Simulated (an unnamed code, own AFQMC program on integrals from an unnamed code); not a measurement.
# TiC₃NH₉F (doublet): AFQMC on the coupled-cluster ladder as a fragment species, def2-SVP

Aim: compute TiC₃NH₉F (doublet) with auxiliary-field quantum Monte Carlo on the same integrals as coupled cluster, and set the energies side by side.

Method: def2-SVP, frozen cores; program: unnamed code, Gaussian basis, and an in-house AFQMC program on its integrals; all values are calculated.

The runs, in order: PBE (unrestricted); CCSD(T) on UHF; r2SCAN (unrestricted); PBE0 (unrestricted); B3LYP (unrestricted); wB97M-V (unrestricted); B2PLYP (unrestricted); CCSD(T) on UHF; MP2 on UHF; PBE (unrestricted); r2SCAN (unrestricted); PBE0 (unrestricted); B3LYP (unrestricted); wB97M-V (unrestricted); B2PLYP (unrestricted); Phaseless AFQMC, CISD trial on UHF.

16 further runs of the same task are left out: 1 that didn't finish, 15 set aside as unsound or not needed. Runs told in other sessions of the task aren't counted.

**1. The system**

The geometry is a PBE0/def2-SVP stationary point (not a proven minimum).

15 atoms, charge 0, spin multiplicity 2.

Atoms are counted from 1 here; the program's logs count them from 0.

Bond lengths: C1–N2 1.440 Å, C1–H7 1.102 Å, C1–H8 1.108 Å, C1–H9 1.108 Å, N2–C3 1.440 Å, N2–Ti4 1.878 Å, C3–H10 1.103 Å, C3–H11 1.108 Å, C3–H12 1.108 Å, Ti4–C5 2.104 Å, Ti4–F6 1.769 Å, C5–H13 1.106 Å, C5–H14 1.106 Å, C5–H15 1.103 Å. Angles: N2–C1–H7 110.6°, N2–C1–H8 111.9°, N2–C1–H9 111.9°, H7–C1–H8 107.5°, H7–C1–H9 107.5°, H8–C1–H9 107.2°, C1–N2–C3 114.6°, C1–N2–Ti4 123.4°, C3–N2–Ti4 122.0°, N2–C3–H10 110.9°, N2–C3–H11 111.9°, N2–C3–H12 111.9°, H10–C3–H11 107.3°, H10–C3–H12 107.3°, H11–C3–H12 107.3°, N2–Ti4–C5 119.7°, N2–Ti4–F6 120.3°, C5–Ti4–F6 120.0° and more.

**2. PBE (unrestricted)**

in.yaml

```yaml
crystal:
  periodic: [false, false, false]
  atoms:
    - {symbol: C, position_ang: [1.681807, 0.136401, 1.567830]}
    - {symbol: N, position_ang: [0.612032, -0.176496, 0.656145]}
    - {symbol: C, position_ang: [0.587988, -1.544417, 0.206816]}
    - {symbol: Ti, position_ang: [-0.661476, 1.080668, 0.087533]}
    - {symbol: C, position_ang: [-2.179565, 0.496318, -1.247635]}
    - {symbol: F, position_ang: [-0.585731, 2.750683, 0.666772]}
    - {symbol: H, position_ang: [1.638437, 1.195687, 1.868915]}
    - {symbol: H, position_ang: [1.629852, -0.475029, 2.490240]}
    - {symbol: H, position_ang: [2.676330, -0.040741, 1.112955]}
    - {symbol: H, position_ang: [-0.252939, -1.715606, -0.486238]}
    - {symbol: H, position_ang: [0.470562, -2.254314, 1.049285]}
    - {symbol: H, position_ang: [1.517917, -1.819540, -0.328899]}
    - {symbol: H, position_ang: [-1.740912, 0.103670, -2.183707]}
    - {symbol: H, position_ang: [-2.790845, -0.310785, -0.802640]}
    - {symbol: H, position_ang: [-2.855055, 1.327701, -1.511273]}
basis:
  gaussian: {orbitals: def2-SVP}
magnetization: {spin_polarized: true, initial_magnetization: 1}
hamiltonian: {xc: {name: PBE}}
output: {orbitals: {seedname: orbitals}}
```

Launch:

```bash
> dft run in.yaml --threads 2 --pin off --events-out ev --progress --plain --max-ram 16640MiB --backend cpu
```

Log:

```text
Functional definition: PBE
  name "PBE"
  cite "Perdew, Burke & Ernzerhof, Phys. Rev. Lett. 77, 3865 (1996) doi:10.1103/PhysRevLett.77.3865"
  parent pbe
  parameter kappa = 0.804
  parameter beta = 0.06672455060314922
  exchange = pbe_x(kappa = kappa, mu = beta*pi^2/3)
  correlation = pbe_c(beta = beta)
1696 factors; their error is unknown
mean field evaluation 1: about -30538.3360 eV, gradient 6.4e1 eV
mean field evaluation 2: about -30345.8594 eV, gradient 2.2e2 eV
mean field evaluation 4: about -30503.5217 eV, gradient 1.2e2 eV
mean field evaluation 8: about -30558.4258 eV, gradient 8.9e-1 eV
mean field evaluation 16: about -30558.3994 eV, gradient 1.7e-5 eV
mean field -30558.39944837 eV, -1123.0004665004 hartree, gradient 2.7e-5 eV, S^2 0.756073; 3 other end points of the search recorded, 0 dependent functions left out
reference -30558.39953482 eV, -1123.0004696773 hartree; 33, 32 occupied and 113, 114 virtual orbitals, 1696 factors
Total energy: -30558.39953482 eV, -1123.0004696773 hartree
```

It took 8 s on 2 threads of AMD EPYC 7R13 (Zen 3), shared host; peak memory 7.2 GiB.

From the report: ⟨S²⟩ of the determinant 0.756 (pure doublet: 0.75).

**3. CCSD(T) on UHF**

in.yaml: that of step 2 with these lines changed.

```diff
@@ -21,3 +21,2 @@
 magnetization: {spin_polarized: true, initial_magnetization: 1}
-hamiltonian: {xc: {name: PBE}}
-output: {orbitals: {seedname: orbitals}}
+correlation: {method: ccsd_t, electrons: outside_noble_gas, hamiltonian_folder: ham}
```

Launch:

```bash
> dft run in.yaml --threads 2 --pin off --events-out ev --progress --plain --max-ram 49920MiB --backend cuda --devices 0, --max-vram 37GiB
```

Log (excerpt; [...] marks lines left out):

```text
Functional definition: HF
  name "HF"
  cite "Fock, Z. Phys. 61, 126 (1930) doi:10.1007/BF01340294"
  parent pbe
[...]
1528 factors; integrals over basis functions are off by at most 1.6e-3 eV
[...]
mean field -30501.39043904 eV, -1120.9054240496 hartree, gradient 2.8e-6 eV, S^2 0.761632; 10 other end points of the search recorded, 0 dependent functions left out
determinant -30501.39043904 eV, -1120.9054240496 hartree, with singles and doubles -30527.00782921 eV, -1121.8468457743 hartree
determinant -30501.15986099 eV, -1120.8969504628 hartree, with singles and doubles -30526.60651430 eV, -1121.8320977235 hartree
determinant -30500.57535775 eV, -1120.8754703649 hartree, with singles and doubles -30525.91691732 eV, -1121.8067555021 hartree
determinant -30498.01514459 eV, -1120.7813842665 hartree, with singles and doubles -30522.60286133 eV, -1121.6849661905 hartree
determinant -30497.96644189 eV, -1120.7795944754 hartree, with singles and doubles -30522.69145569 eV, -1121.6882219733 hartree
determinant -30501.39043904 eV, -1120.9054240496 hartree, with singles and doubles -30527.01477585 eV, -1121.8471010587 hartree
determinant -30501.15986099 eV, -1120.8969504628 hartree, with singles and doubles -30526.60856014 eV, -1121.8321729066 hartree
14 core orbitals not correlated: weight in the atoms' cores, before any rotation towards them, 0.970 or more for the frozen orbitals, at most 0.028 for the correlated occupied ones
reference -30501.39043904 eV, -1120.9054240496 hartree; 19, 18 occupied and 113, 114 virtual orbitals, 1528 factors
second order -23.97558404 eV of doubles, -0.00000000 eV of singles
cycle   1  -25.62433233 eV  change    4.5e-6 eV  update   7.4e-6
perturbative correction -0.84473651 eV, -0.0310434942 hartree
Total energy: -30527.85950787 eV, -1121.8781443879 hartree
```

It took 19 s on 1 × NVIDIA H100 80GB HBM3 with 2 threads of AMD EPYC 7R13 (Zen 3), shared host; peak host memory 7.2 GiB.

From the report: ⟨S²⟩ of the determinant 0.762 (pure doublet: 0.75); correlation -26.4691 eV; T1 0.023; largest double amplitude 0.03.

This run also writes the integrals to the folder ham.

**4. r2SCAN (unrestricted)**

in.yaml: that of step 3 with these lines changed.

```diff
@@ -21,2 +21,2 @@
 magnetization: {spin_polarized: true, initial_magnetization: 1}
-correlation: {method: ccsd_t, electrons: outside_noble_gas, hamiltonian_folder: ham}
+hamiltonian: {xc: {name: r2SCAN}}
```

Launch:

```bash
> dft run in.yaml --threads 2 --pin off --events-out ev --progress --plain --max-ram 16640MiB --backend cpu
```

Log:

```text
Functional definition: r2SCAN
  name "r2SCAN"
  cite "Furness, Kaplan, Ning, Perdew & Sun, J. Phys. Chem. Lett. 11, 8208 (2020) doi:10.1021/acs.jpclett.0c02405"
  cite "Furness, Kaplan, Ning, Perdew & Sun, J. Phys. Chem. Lett. 11, 9248 (2020) doi:10.1021/acs.jpclett.0c03077"
  parent r2scan
  parameter k0 = 0.174
  parameter k1 = 0.065
  parameter a1 = 4.9479
  exchange = r2scan_x(k0 = k0, k1 = k1, a1 = a1)
  correlation = r2scan_c
1696 factors; their error is unknown
mean field evaluation 1: about -30551.8021 eV, gradient 5.9e1 eV
mean field evaluation 2: about -30394.7026 eV, gradient 2.0e2 eV
mean field evaluation 4: about -30540.7058 eV, gradient 8.2e1 eV
mean field evaluation 8: about -30568.6659 eV, gradient 7.4e-1 eV
mean field evaluation 16: about -30568.6533 eV, gradient 3.1e-5 eV
mean field -30568.65328127 eV, -1123.3772879092 hartree, gradient 3.0e-5 eV, S^2 0.759343; 3 other end points of the search recorded, 0 dependent functions left out
reference -30568.65332213 eV, -1123.3772894108 hartree; 33, 32 occupied and 113, 114 virtual orbitals, 1696 factors
Total energy: -30568.65332213 eV, -1123.3772894108 hartree
```

Wall time 17 s (2 threads of AMD EPYC 7R13 (Zen 3), shared host); peak memory 7.2 GiB.

From the report: ⟨S²⟩ of the determinant 0.759 (pure doublet: 0.75).

**5. PBE0 (unrestricted)**

in.yaml: that of step 4 with these lines changed.

```diff
@@ -21,2 +21,3 @@
 magnetization: {spin_polarized: true, initial_magnetization: 1}
-hamiltonian: {xc: {name: r2SCAN}}
+hamiltonian: {xc: {name: PBE0}}
+output: {orbitals: {seedname: orbitals}}
```

Launched as before.

Log (excerpt; [...] marks lines left out):

```text
Functional definition: PBE0
  name "PBE0"
  cite "Adamo & Barone, J. Chem. Phys. 110, 6158 (1999) doi:10.1063/1.478522"
  cite "Perdew, Burke & Ernzerhof, Phys. Rev. Lett. 77, 3865 (1996) doi:10.1103/PhysRevLett.77.3865"
  parent pbe
[...]
1528 factors; integrals over basis functions are off by at most 1.6e-3 eV
[...]
mean field -30559.47180898 eV, -1123.0398750261 hartree, gradient 2.1e-5 eV, S^2 0.758079; 4 other end points of the search recorded, 0 dependent functions left out
reference -30559.47186920 eV, -1123.0398772391 hartree; 33, 32 occupied and 113, 114 virtual orbitals, 1528 factors
Total energy: -30559.47186920 eV, -1123.0398772391 hartree
```

Wall time 16 s (2 threads of AMD EPYC 7R13 (Zen 3), shared host); peak memory 7.2 GiB.

From the report: ⟨S²⟩ of the determinant 0.758 (pure doublet: 0.75).

**6. B3LYP (unrestricted)**

in.yaml: that of step 5 with these lines changed.

```diff
@@ -21,3 +21,2 @@
 magnetization: {spin_polarized: true, initial_magnetization: 1}
-hamiltonian: {xc: {name: PBE0}}
-output: {orbitals: {seedname: orbitals}}
+hamiltonian: {xc: {name: B3LYP}}
```

The command is unchanged.

Log (excerpt; [...] marks lines left out):

```text
Functional definition: B3LYP
  name "B3LYP"
  cite "Stephens, Devlin, Chabalowski & Frisch, J. Phys. Chem. 98, 11623 (1994) doi:10.1021/j100096a001"
  cite "Becke, Phys. Rev. A 38, 3098 (1988) doi:10.1103/PhysRevA.38.3098"
  cite "Lee, Yang & Parr, Phys. Rev. B 37, 785 (1988) doi:10.1103/PhysRevB.37.785"
  cite "Vosko, Wilk & Nusair, Can. J. Phys. 58, 1200 (1980) doi:10.1139/p80-159"
[...]
1528 factors; integrals over basis functions are off by at most 1.6e-3 eV
[...]
mean field -30573.90658338 eV, -1123.5703432010 hartree, gradient 2.5e-5 eV, S^2 0.755815; 4 other end points of the search recorded, 0 dependent functions left out
reference -30573.90693114 eV, -1123.5703559809 hartree; 33, 32 occupied and 113, 114 virtual orbitals, 1528 factors
Total energy: -30573.90693114 eV, -1123.5703559809 hartree
```

Wall time 12 s (2 threads of AMD EPYC 7R13 (Zen 3), shared host); peak memory 7.2 GiB.

From the report: ⟨S²⟩ of the determinant 0.756 (pure doublet: 0.75).

**7. wB97M-V (unrestricted)**

in.yaml: that of step 6 with these lines changed.

```diff
@@ -21,2 +21,3 @@
 magnetization: {spin_polarized: true, initial_magnetization: 1}
-hamiltonian: {xc: {name: B3LYP}}
+hamiltonian: {xc: {name: wB97M-V}}
+output: {orbitals: {seedname: orbitals}}
```

Launched as before.

Log (excerpt; [...] marks lines left out):

```text
Functional definition: wB97M-V
  name "wB97M-V"
  cite "Mardirossian & Head-Gordon, J. Chem. Phys. 144, 214110 (2016) doi:10.1063/1.4952647"
  cite "Becke, J. Chem. Phys. 107, 8554 (1997) doi:10.1063/1.475007"
  cite "Vydrov & Van Voorhis, J. Chem. Phys. 133, 244103 (2010) doi:10.1063/1.3521275"
  # Of w^i u^j: cxij and so on, Table III.
[...]
  gx(w, u) = 1 - cx + cx01*u + cx10*w
  gss(w, u) = css00 + css04*u^4 + css10*w + css20*w^2 + css43*w^4*u^3
  gos(w, u) = cos00 + cos10*w + (cos20 + cos21*u)*w^2 + (cos60 + cos61*u)*w^6
[...]
      + integral(e_c_pw_mod_opposite_spin*gos(b97_w_opposite, b97_u_opposite)) + vv10(b, c)
1528 factors; integrals over basis functions are off by at most 1.6e-3 eV
380 factors; integrals over basis functions are off by at most 5.1e-5 eV
[...]
mean field -30568.02255871 eV, -1123.3541092829 hartree, gradient 2.1e-5 eV, S^2 0.754059; 4 other end points of the search recorded, 0 dependent functions left out
reference -30568.02265554 eV, -1123.3541128412 hartree; 33, 32 occupied and 113, 114 virtual orbitals, 1528 factors
Total energy: -30568.02265554 eV, -1123.3541128412 hartree
```

It took 50 s on 2 threads of AMD EPYC 7R13 (Zen 3), shared host; peak memory 7.2 GiB.

From the report: ⟨S²⟩ of the determinant 0.754 (pure doublet: 0.75).

**8. B2PLYP (unrestricted)**

in.yaml: that of step 7 with these lines changed.

```diff
@@ -21,3 +21,3 @@
 magnetization: {spin_polarized: true, initial_magnetization: 1}
-hamiltonian: {xc: {name: wB97M-V}}
-output: {orbitals: {seedname: orbitals}}
+hamiltonian: {xc: {name: B2PLYP}}
+correlation: {electrons: outside_noble_gas}
```

Launched as before.

Log (excerpt; [...] marks lines left out):

```text
Functional definition: B2PLYP
  name "B2PLYP"
  cite "Grimme, J. Chem. Phys. 124, 034108 (2006) doi:10.1063/1.2148954"
  cite "Becke, Phys. Rev. A 38, 3098 (1988) doi:10.1103/PhysRevA.38.3098"
  cite "Lee, Yang & Parr, Phys. Rev. B 37, 785 (1988) doi:10.1103/PhysRevB.37.785"
[...]
1528 factors; integrals over basis functions are off by at most 1.6e-3 eV
[...]
mean field -30550.45744918 eV, -1122.7086034134 hartree, gradient 4.4e-6 eV, S^2 0.758196; 5 other end points of the search recorded, 0 dependent functions left out
14 core orbitals not correlated: weight in the atoms' cores, before any rotation towards them, 0.977 or more for the frozen orbitals, at most 0.021 for the correlated occupied ones
reference -30550.45766393 eV, -1122.7086113054 hartree; 19, 18 occupied and 113, 114 virtual orbitals, 1528 factors
second order -30.19885736 eV of doubles, -0.00000000 eV of singles
Total energy: -30558.61135542 eV, -1123.0082539408 hartree
```

It took 27 s on 2 threads of AMD EPYC 7R13 (Zen 3), shared host; peak memory 7.2 GiB.

From the report: ⟨S²⟩ of the determinant 0.758 (pure doublet: 0.75).

**9. CCSD(T) on UHF**

in.yaml: that of step 8 with these lines changed.

```diff
@@ -19,5 +19,4 @@
 basis:
-  gaussian: {orbitals: def2-SVP}
+  gaussian: {orbitals: def2-TZVPP}
 magnetization: {spin_polarized: true, initial_magnetization: 1}
-hamiltonian: {xc: {name: B2PLYP}}
-correlation: {electrons: outside_noble_gas}
+correlation: {method: ccsd_t, electrons: outside_noble_gas}
```

Launch:

```bash
> dft run in.yaml --threads 2 --pin off --events-out ev --progress --plain --max-ram 49920MiB --backend cuda --devices 0, --max-vram 37GiB
```

Log (excerpt; [...] marks lines left out):

```text
Functional definition: HF
  name "HF"
  cite "Fock, Z. Phys. 61, 126 (1930) doi:10.1007/BF01340294"
  parent pbe
[...]
2102 factors; integrals over basis functions are off by at most 9.5e-4 eV
[...]
mean field -30513.20894199 eV, -1121.3397460224 hartree, gradient 5.3e-6 eV, S^2 0.761394; 11 other end points of the search recorded, 0 dependent functions left out
determinant -30513.20894199 eV, -1121.3397460224 hartree, with singles and doubles -30544.94680239 eV, -1122.5060908792 hartree
determinant -30512.93535305 eV, -1121.3296918141 hartree, with singles and doubles -30544.52889883 eV, -1122.4907332068 hartree
determinant -30512.37062119 eV, -1121.3089383010 hartree, with singles and doubles -30543.86778164 eV, -1122.4664375981 hartree
determinant -30510.06844792 eV, -1121.2243349940 hartree, with singles and doubles -30540.96589604 eV, -1122.3597952694 hartree
determinant -30509.93581852 eV, -1121.2194609533 hartree, with singles and doubles -30540.87423113 eV, -1122.3564266461 hartree
determinant -30509.79876755 eV, -1121.2144244232 hartree, with singles and doubles -30540.65492295 eV, -1122.3483672191 hartree
determinant -30513.20894199 eV, -1121.3397460224 hartree, with singles and doubles -30544.66602087 eV, -1122.4957723489 hartree
determinant -30512.93535305 eV, -1121.3296918141 hartree, with singles and doubles -30544.24308136 eV, -1122.4802296085 hartree
14 core orbitals not correlated: weight in the atoms' cores, before any rotation towards them, 0.961 or more for the frozen orbitals, at most 0.037 for the correlated occupied ones
reference -30513.20894199 eV, -1121.3397460224 hartree; 19, 18 occupied and 312, 313 virtual orbitals, 2102 factors
second order -30.22440808 eV of doubles, -0.00000000 eV of singles
cycle   1  -31.45707588 eV  change    3.0e-6 eV  update   4.6e-6
perturbative correction -1.35517837 eV, -0.0498018864 hartree
Total energy: -30546.02119624 eV, -1122.5455741251 hartree
```

Run time: 2.1 min. Hardware: 1 × NVIDIA H100 80GB HBM3 with 2 threads of AMD EPYC 7R13 (Zen 3), shared host; peak host memory 7.2 GiB.

From the report: ⟨S²⟩ of the determinant 0.761 (pure doublet: 0.75); correlation -32.8123 eV; T1 0.022; largest double amplitude 0.02.

**10. MP2 on UHF**

in.yaml: that of step 9 with these lines changed.

```diff
@@ -19,4 +19,4 @@
 basis:
-  gaussian: {orbitals: def2-TZVPP}
+  gaussian: {orbitals: "def2-QZVPP.json"}
 magnetization: {spin_polarized: true, initial_magnetization: 1}
-correlation: {method: ccsd_t, electrons: outside_noble_gas}
+correlation: {method: mp2, electrons: outside_noble_gas}
```

The command is unchanged.

Log (excerpt; [...] marks lines left out):

```text
Functional definition: HF
  name "HF"
  cite "Fock, Z. Phys. 61, 126 (1930) doi:10.1007/BF01340294"
  parent pbe
[...]
3935 factors; integrals over basis functions are off by at most 7.7e-4 eV
[...]
mean field -30513.98742664 eV, -1121.3683548056 hartree, gradient 2.3e-6 eV, S^2 0.761245; 6 other end points of the search recorded, 0 dependent functions left out
14 core orbitals not correlated: weight in the atoms' cores, before any rotation towards them, 0.961 or more for the frozen orbitals, at most 0.037 for the correlated occupied ones
reference -30513.98742664 eV, -1121.3683548056 hartree; 19, 18 occupied and 615, 616 virtual orbitals, 3935 factors
second order -32.30873614 eV of doubles, -0.00000000 eV of singles
Total energy: -30546.29616279 eV, -1122.5556789592 hartree
```

Wall time 16 s (1 × NVIDIA H100 80GB HBM3 with 2 threads of AMD EPYC 7R13 (Zen 3), shared host); peak host memory 7.2 GiB.

From the report: ⟨S²⟩ of the determinant 0.761 (pure doublet: 0.75).

**11. PBE (unrestricted)**

in.yaml: that of step 10 with these lines changed.

```diff
@@ -19,4 +19,5 @@
 basis:
-  gaussian: {orbitals: "def2-QZVPP.json"}
+  gaussian: {orbitals: def2-TZVP}
 magnetization: {spin_polarized: true, initial_magnetization: 1}
-correlation: {method: mp2, electrons: outside_noble_gas}
+hamiltonian: {xc: {name: PBE}}
+output: {orbitals: {seedname: orbitals}}
```

Same command.

Log:

```text
Functional definition: PBE
  name "PBE"
  cite "Perdew, Burke & Ernzerhof, Phys. Rev. Lett. 77, 3865 (1996) doi:10.1103/PhysRevLett.77.3865"
  parent pbe
  parameter kappa = 0.804
  parameter beta = 0.06672455060314922
  exchange = pbe_x(kappa = kappa, mu = beta*pi^2/3)
  correlation = pbe_c(beta = beta)
1660 factors; their error is unknown
mean field evaluation 1: about -30545.1583 eV, gradient 7.4e1 eV
mean field evaluation 2: about -30379.9717 eV, gradient 2.1e2 eV
mean field evaluation 4: about -30536.7790 eV, gradient 1.0e2 eV
mean field evaluation 8: about -30569.8880 eV, gradient 4.8e0 eV
mean field evaluation 16: about -30570.1064 eV, gradient 2.2e-5 eV
mean field evaluation 32: about -30569.4562 eV, gradient 3.4e-1 eV
mean field -30570.10643261 eV, -1123.4306902362 hartree, gradient 1.3e-5 eV, S^2 0.755721; 4 other end points of the search recorded, 0 dependent functions left out
reference -30570.10650200 eV, -1123.4306927860 hartree; 33, 32 occupied and 221, 222 virtual orbitals, 1660 factors
Total energy: -30570.10650200 eV, -1123.4306927860 hartree
```

Wall time 6 s (1 × NVIDIA H100 80GB HBM3 with 2 threads of AMD EPYC 7R13 (Zen 3), shared host); peak host memory 7.2 GiB.

From the report: ⟨S²⟩ of the determinant 0.756 (pure doublet: 0.75).

**12. r2SCAN (unrestricted)**

in.yaml: that of step 11 with these lines changed.

```diff
@@ -21,3 +21,2 @@
 magnetization: {spin_polarized: true, initial_magnetization: 1}
-hamiltonian: {xc: {name: PBE}}
-output: {orbitals: {seedname: orbitals}}
+hamiltonian: {xc: {name: r2SCAN}}
```

Same command.

Log (excerpt; [...] marks lines left out):

```text
Functional definition: r2SCAN
  name "r2SCAN"
  cite "Furness, Kaplan, Ning, Perdew & Sun, J. Phys. Chem. Lett. 11, 8208 (2020) doi:10.1021/acs.jpclett.0c02405"
  cite "Furness, Kaplan, Ning, Perdew & Sun, J. Phys. Chem. Lett. 11, 9248 (2020) doi:10.1021/acs.jpclett.0c03077"
  parent r2scan
[...]
1660 factors; their error is unknown
[...]
mean field -30580.28944862 eV, -1123.8049091721 hartree, gradient 3.3e-5 eV, S^2 0.758962; 5 other end points of the search recorded, 0 dependent functions left out
reference -30580.28947308 eV, -1123.8049100711 hartree; 33, 32 occupied and 221, 222 virtual orbitals, 1660 factors
Total energy: -30580.28947308 eV, -1123.8049100711 hartree
```

Run time: 7 s. Hardware: 1 × NVIDIA H100 80GB HBM3 with 2 threads of AMD EPYC 7R13 (Zen 3), shared host; peak host memory 7.2 GiB.

From the report: ⟨S²⟩ of the determinant 0.759 (pure doublet: 0.75).

**13. PBE0 (unrestricted)**

in.yaml: that of step 12 with these lines changed.

```diff
@@ -21,2 +21,3 @@
 magnetization: {spin_polarized: true, initial_magnetization: 1}
-hamiltonian: {xc: {name: r2SCAN}}
+hamiltonian: {xc: {name: PBE0}}
+output: {orbitals: {seedname: orbitals}}
```

Same command.

Log:

```text
Functional definition: PBE0
  name "PBE0"
  cite "Adamo & Barone, J. Chem. Phys. 110, 6158 (1999) doi:10.1063/1.478522"
  cite "Perdew, Burke & Ernzerhof, Phys. Rev. Lett. 77, 3865 (1996) doi:10.1103/PhysRevLett.77.3865"
  parent pbe
  parameter a = 0.25
  parameter kappa = 0.804
  parameter beta = 0.06672455060314922
  exchange = (1 - a)*pbe_x(kappa = kappa, mu = beta*pi^2/3) + a*exact_x
  correlation = pbe_c(beta = beta)
1713 factors; their error is unknown
mean field evaluation 1: about -30554.6345 eV, gradient 6.2e1 eV
mean field evaluation 2: about -30470.1402 eV, gradient 1.7e2 eV
mean field evaluation 4: about -30569.9890 eV, gradient 1.5e1 eV
mean field evaluation 8: about -30570.8721 eV, gradient 3.7e-1 eV
mean field evaluation 16: about -30570.9968 eV, gradient 4.1e-3 eV
mean field evaluation 32: about -30570.9968 eV, gradient 2.5e-5 eV
mean field -30570.99678335 eV, -1123.4634100222 hartree, gradient 2.5e-5 eV, S^2 0.757697; 4 other end points of the search recorded, 0 dependent functions left out
reference -30570.99683149 eV, -1123.4634117913 hartree; 33, 32 occupied and 221, 222 virtual orbitals, 1713 factors
Total energy: -30570.99683149 eV, -1123.4634117913 hartree
```

Run time: 3.8 s. Hardware: 1 × NVIDIA H100 80GB HBM3 with 2 threads of AMD EPYC 7R13 (Zen 3), shared host; peak host memory 7.2 GiB.

From the report: ⟨S²⟩ of the determinant 0.758 (pure doublet: 0.75).

[end of part 1 of 2]
